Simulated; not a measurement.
# C2H5BFN: a spread of methods and bases, part 2 of 2

Gaussian basis; the settings change from run to run.

### Step 6. wB97X-V/pcseg-2

Options: coordinates scaled by 1.12, relativity set to scalar, the search for lower states set to light.

File in.yaml:

```yaml
crystal:
  periodic: [false, false, false]
  atoms:
    - {symbol: C, position_ang: [-0.955356, -0.124765, 1.222118]}
    - {symbol: N, position_ang: [0.058987, -0.278898, -0.007631]}
    - {symbol: B, position_ang: [0.858438, -0.998579, -1.074785]}
    - {symbol: C, position_ang: [0.889337, 0.724139, -0.916803]}
    - {symbol: F, position_ang: [0.032926, 1.616241, -1.860266]}
    - {symbol: H, position_ang: [-0.407535, 0.444255, 2.158417]}
    - {symbol: H, position_ang: [-1.329290, -1.227914, 1.588541]}
    - {symbol: H, position_ang: [-1.929812, 0.534375, 0.886616]}
    - {symbol: H, position_ang: [1.143497, -2.180717, -1.599465]}
    - {symbol: H, position_ang: [1.731880, 1.434520, -0.393384]}
basis:
  gaussian: {orbitals: pcseg-2}
hamiltonian: {xc: {name: wB97X-V}, pseudopotentials: {relativity: scalar}}
scf: {lower_state_search: light}
```

Started as:

```console
$ dft run in.yaml --threads 2 --pin off --events-out ev --progress --plain --max-ram 4352MiB
```

Standard output, shortened:

```text
Functional definition: wB97X-V
  name "wB97X-V"
  cite "Mardirossian & Head-Gordon, Phys. Chem. Chem. Phys. 16, 9904 (2014) doi:10.1039/C3CP54374A"
  cite "Becke, J. Chem. Phys. 107, 8554 (1997) doi:10.1063/1.475007"
  cite "Vydrov & Van Voorhis, J. Chem. Phys. 133, 244103 (2010) doi:10.1063/1.3521275"
[...]
      + integral(e_c_pw_opposite_spin*poly(b97_u_opposite, cos0, cos1)) + vv10(b, c)
1065 factors; their error is unknown
284 factors; integrals over basis functions are off by at most 1.1e-5 eV
[...]
mean field -7039.41646255 eV, -258.6937835109 hartree, gradient 7.0e-5 eV, S^2 0.000000; 0 other end points of the search recorded, 0 dependent functions left out
reference -7039.41645988 eV, -258.6937834126 hartree; 19, 19 occupied and 201, 201 virtual orbitals, 1065 factors
Total energy: -7039.41645988 eV, -258.6937834126 hartree
Relativity: scalar
```

It took 21 s on 2 threads of AMD EPYC, shared host; peak memory 0.45 GiB.

### Step 7. CAM-B3LYP/ANO-RCC-VTZP

Options: atoms shaken by 0.03 Å, density fitting with def2-universal-jkfit, a grid of angular degree 47, D4 dispersion.

File in.yaml:

```yaml
crystal:
  periodic: [false, false, false]
  atoms:
    - {symbol: C, position_ang: [-0.816903, -0.063107, 1.077211]}
    - {symbol: N, position_ang: [0.037727, -0.210123, 0.050813]}
    - {symbol: B, position_ang: [0.735502, -0.925530, -0.951561]}
    - {symbol: C, position_ang: [0.748650, 0.583747, -0.836814]}
    - {symbol: F, position_ang: [0.022030, 1.465193, -1.729804]}
    - {symbol: H, position_ang: [-0.354180, 0.353071, 1.941240]}
    - {symbol: H, position_ang: [-1.184276, -1.079808, 1.411369]}
    - {symbol: H, position_ang: [-1.726102, 0.485543, 0.818348]}
    - {symbol: H, position_ang: [1.015671, -1.954353, -1.432324]}
    - {symbol: H, position_ang: [1.567155, 1.293935, -0.354401]}
basis:
  gaussian: {orbitals: ANO-RCC-VTZP, fitting: {mean_field: def2-universal-jkfit}, final_grid: {core_spheres: 20, valence_spheres: 16, degree: 47}}
hamiltonian: {xc: {name: CAM-B3LYP}, dispersion: d4}
```

Same command.

Standard output, shortened:

```text
Functional definition: CAM-B3LYP
  name "CAM-B3LYP"
  cite "Yanai, Tew & Handy, Chem. Phys. Lett. 393, 51 (2004) doi:10.1016/j.cplett.2004.06.011"
  cite "Iikura, Tsuneda, Yanai & Hirao, J. Chem. Phys. 115, 3540 (2001) doi:10.1063/1.1383587"
  cite "Becke, Phys. Rev. A 38, 3098 (1988) doi:10.1103/PhysRevA.38.3098"
  cite "Lee, Yang & Parr, Phys. Rev. B 37, 785 (1988) doi:10.1103/PhysRevB.37.785"
  cite "Vosko, Wilk & Nusair, Can. J. Phys. 58, 1200 (1980) doi:10.1139/p80-159"
[...]
  # Exact exchange under (alpha + beta erf(omega r))/r, Becke's under what is left of 1/r.
[...]
469 factors; integrals over basis functions are off by at most 9.1e-1 eV
469 factors; integrals over basis functions are off by at most 3.2e-4 eV
[...]
mean field -7041.70858576 eV, -258.7780174853 hartree, gradient 3.7e-5 eV, S^2 0.000000; 0 other end points of the search recorded, 0 dependent functions left out
reference -7041.70873933 eV, -258.7780231287 hartree; 19, 19 occupied and 201, 201 virtual orbitals, 469 factors
Total energy: -7041.84186298 eV, -258.7829153327 hartree
Relativity: scalar
```

Run time: 20 s. Hardware: 2 threads of AMD EPYC, shared host; peak memory 0.5 GiB.

### Step 8. wB97M-V/def2-TZVPP

This run has charge -1, multiplicity 2, restricted open-shell orbitals, the search for lower states set to off.

File in.yaml:

```yaml
crystal:
  periodic: [false, false, false]
  atoms:
    - {symbol: C, position_ang: [-0.852996, -0.111397, 1.091177]}
    - {symbol: N, position_ang: [0.052667, -0.249016, -0.006814]}
    - {symbol: B, position_ang: [0.766463, -0.891588, -0.959630]}
    - {symbol: C, position_ang: [0.794051, 0.646553, -0.818574]}
    - {symbol: F, position_ang: [0.029398, 1.443072, -1.660951]}
    - {symbol: H, position_ang: [-0.363870, 0.396656, 1.927158]}
    - {symbol: H, position_ang: [-1.186866, -1.096352, 1.418341]}
    - {symbol: H, position_ang: [-1.723046, 0.477121, 0.791622]}
    - {symbol: H, position_ang: [1.020980, -1.947069, -1.428094]}
    - {symbol: H, position_ang: [1.546321, 1.280822, -0.351236]}
basis:
  gaussian: {orbitals: def2-TZVPP}
total_charge: -1
magnetization: {spin_polarized: false, initial_magnetization: 1}
hamiltonian: {xc: {name: wB97M-V}}
scf: {lower_state_search: off}
```

Launched as before.

Standard output, shortened:

```text
Functional definition: wB97M-V
  name "wB97M-V"
  cite "Mardirossian & Head-Gordon, J. Chem. Phys. 144, 214110 (2016) doi:10.1063/1.4952647"
  cite "Becke, J. Chem. Phys. 107, 8554 (1997) doi:10.1063/1.475007"
  cite "Vydrov & Van Voorhis, J. Chem. Phys. 133, 244103 (2010) doi:10.1063/1.3521275"
  # Of w^i u^j: cxij and so on, Table III.
[...]
  gx(w, u) = 1 - cx + cx01*u + cx10*w
  gss(w, u) = css00 + css04*u^4 + css10*w + css20*w^2 + css43*w^4*u^3
  gos(w, u) = cos00 + cos10*w + (cos20 + cos21*u)*w^2 + (cos60 + cos61*u)*w^6
[...]
      + integral(e_c_pw_mod_opposite_spin*gos(b97_w_opposite, b97_u_opposite)) + vv10(b, c)
[...]
1135 factors; their error is unknown
286 factors; integrals over basis functions are off by at most 1.1e-5 eV
[...]
mean field -7036.26129551 eV, -258.5778332609 hartree, gradient 6.6e-6 eV, S^2 0.750000; 0 other end points of the search recorded, 0 dependent functions left out
reference -7036.26134423 eV, -258.5778350511 hartree; 20, 19 occupied and 205, 206 virtual orbitals, 1135 factors
Total energy: -7036.26134423 eV, -258.5778350511 hartree
Checks for a lower state left out: stability, starts, cluster_reference, orbital_swaps, neighbouring_geometries, increment
```

It took 26 s on 2 threads of AMD EPYC, shared host; peak memory 0.63 GiB.

### Step 9. CAM-B3LYP/6-31G

Options: multiplicity 3, high accuracy.

Edit in.yaml of step 8 so:

```diff
@@ -14,6 +14,5 @@
 basis:
-  gaussian: {orbitals: def2-TZVPP}
-total_charge: -1
-magnetization: {spin_polarized: false, initial_magnetization: 1}
-hamiltonian: {xc: {name: wB97M-V}}
-scf: {lower_state_search: off}
+  gaussian: {orbitals: 6-31G}
+magnetization: {spin_polarized: true, initial_magnetization: 2}
+hamiltonian: {xc: {name: CAM-B3LYP}}
+accuracy: high
```

The command is unchanged.

Standard output, shortened:

```text
Functional definition: CAM-B3LYP
  name "CAM-B3LYP"
  cite "Yanai, Tew & Handy, Chem. Phys. Lett. 393, 51 (2004) doi:10.1016/j.cplett.2004.06.011"
  cite "Iikura, Tsuneda, Yanai & Hirao, J. Chem. Phys. 115, 3540 (2001) doi:10.1063/1.1383587"
  cite "Becke, Phys. Rev. A 38, 3098 (1988) doi:10.1103/PhysRevA.38.3098"
  cite "Lee, Yang & Parr, Phys. Rev. B 37, 785 (1988) doi:10.1103/PhysRevB.37.785"
  cite "Vosko, Wilk & Nusair, Can. J. Phys. 58, 1200 (1980) doi:10.1139/p80-159"
[...]
  # Exact exchange under (alpha + beta erf(omega r))/r, Becke's under what is left of 1/r.
[...]
1450 factors; integrals over basis functions are off by at most 3.5e-9 eV
377 factors; integrals over basis functions are off by at most 2.2e-9 eV
[...]
mean field -7026.77564292 eV, -258.2292419577 hartree, gradient 9.2e-8 eV, S^2 2.007695; 2 other end points of the search recorded, 0 dependent functions left out
reference -7026.77565930 eV, -258.2292425595 hartree; 20, 18 occupied and 35, 37 virtual orbitals, 1450 factors
Total energy: -7026.77565930 eV, -258.2292425595 hartree
```

Run time: 22 s. Hardware: 2 threads of AMD EPYC, shared host; peak memory 0.3 GiB.

⟨S²⟩ 2.008.

### Step 10. LC-wPBE/cc-pVDZ

This run has finite nuclei.

Edit in.yaml of step 9 so:

```diff
@@ -14,5 +14,4 @@
 basis:
-  gaussian: {orbitals: 6-31G}
-magnetization: {spin_polarized: true, initial_magnetization: 2}
-hamiltonian: {xc: {name: CAM-B3LYP}}
-accuracy: high
+  gaussian: {orbitals: cc-pVDZ, nuclear_model: gaussian}
+hamiltonian: {xc: {name: LC-wPBE}}
+output: {forces: true}
```

Launched as before.

Standard output, shortened:

```text
Functional definition: LC-wPBE
  name "LC-wPBE"
  cite "Vydrov & Scuseria, J. Chem. Phys. 125, 234109 (2006) doi:10.1063/1.2409292"
  cite "Heyd & Scuseria, J. Chem. Phys. 120, 7274 (2004) doi:10.1063/1.1668634"
  cite "Ernzerhof & Perdew, J. Chem. Phys. 109, 3313 (1998) doi:10.1063/1.476928"
  cite "Perdew, Burke & Ernzerhof, Phys. Rev. Lett. 77, 3865 (1996) doi:10.1103/PhysRevLett.77.3865"
  parent pbe
[...]
1138 factors; their error is unknown
360 factors; integrals over basis functions are off by at most 2.1e-5 eV
[...]
mean field -7033.68974235 eV, -258.4833304251 hartree, gradient 2.5e-5 eV, S^2 0.000000; 0 other end points of the search recorded, 0 dependent functions left out
[...]
reference -7033.68974235 eV, -258.4833304254 hartree; 19, 19 occupied and 76, 76 virtual orbitals, 1138 factors
Total energy: -7033.68974235 eV, -258.4833304254 hartree
Atom 0 at    -0.852996    -0.111397     1.091177 Å, force     0.070413     0.005778    -0.076906 eV/Å
Atom 1 at     0.052667    -0.249016    -0.006814 Å, force    -0.055708    -0.018914     0.083265 eV/Å
Atom 2 at     0.766463    -0.891588    -0.959630 Å, force     0.003050     0.058923    -0.066435 eV/Å
Atom 3 at     0.794051     0.646553    -0.818574 Å, force    -0.137929     0.014253    -0.197724 eV/Å
Atom 4 at     0.029398     1.443072    -1.660951 Å, force    -0.035789    -0.027127    -0.005614 eV/Å
Atom 5 at    -0.363870     0.396656     1.927158 Å, force     0.094746     0.091519     0.162775 eV/Å
Atom 6 at    -1.186866    -1.096352     1.418341 Å, force    -0.070376    -0.197730     0.073210 eV/Å
Atom 7 at    -1.723046     0.477121     0.791622 Å, force    -0.171961     0.116136    -0.069967 eV/Å
Atom 8 at     1.020980    -1.947069    -1.428094 Å, force     0.064110    -0.175602    -0.058394 eV/Å
Atom 9 at     1.546321     1.280822    -0.351236 Å, force     0.239443     0.132764     0.155790 eV/Å
Dipole moment:    -0.067098    -0.174932     0.503949 e Å
```

Run time: 3.9 s. Hardware: 2 threads of AMD EPYC, shared host.

Largest force 0.315 eV/Å, dipole 2.58 D.

### Step 11. All runs side by side

```csv
level,charge,multiplicity,geometry,functions,energy (eV),time
wPBEh/def2-TZVPP,0,1,shaken,225,-7033.111,14 s
rPW86-PBE/aug-cc-pVDZ,0,1,relaxed,160,-7052.633,18 s
SPW92/def2-TZVPD,0,1,relaxed,233,-6983.669,5.5 s
B2GP-PLYP/cc-pVDZ,0,1,relaxed,95,-7029.523,13 s
wB97X-V/pcseg-2,0,1,scaled,220,-7039.416,21 s
CAM-B3LYP/ANO-RCC-VTZP,0,1,shaken,220,-7041.842,20 s
wB97M-V/def2-TZVPP,-1,2,relaxed,225,-7036.261,26 s
CAM-B3LYP/6-31G,0,3,relaxed,55,-7026.776,22 s
LC-wPBE/cc-pVDZ,0,1,relaxed,95,-7033.690,3.9 s
```

### Step 12. What came out

The summary covers parts 1 to 2.

```
                                         quantity                     value
                                             runs                         9
                                         quickest    LC-wPBE/cc-pVDZ, 3.9 s
                                          slowest  wB97M-V/def2-TZVPP, 26 s
spread of total energies, same state and geometry                   69.0 eV
                  dipole, same state and geometry            2.58 to 2.73 D
```

What this shows: Run time spans a factor of 7, from LC-wPBE/cc-pVDZ to wB97M-V/def2-TZVPP. The jobs differ in tasks and options as well as level. Total energies at one charge and spin differ by 69 eV between levels, so only differences within one level mean anything. At the PBE0-D4/def2-TZVP geometry and in the same state, runs without warnings or point charges leave forces up to 1.49 eV/Å (rPW86-PBE/aug-cc-pVDZ), against 3.3 eV/Å where the atoms were moved. At that geometry and state the dipole changes by 6 % between the lowest and highest value.
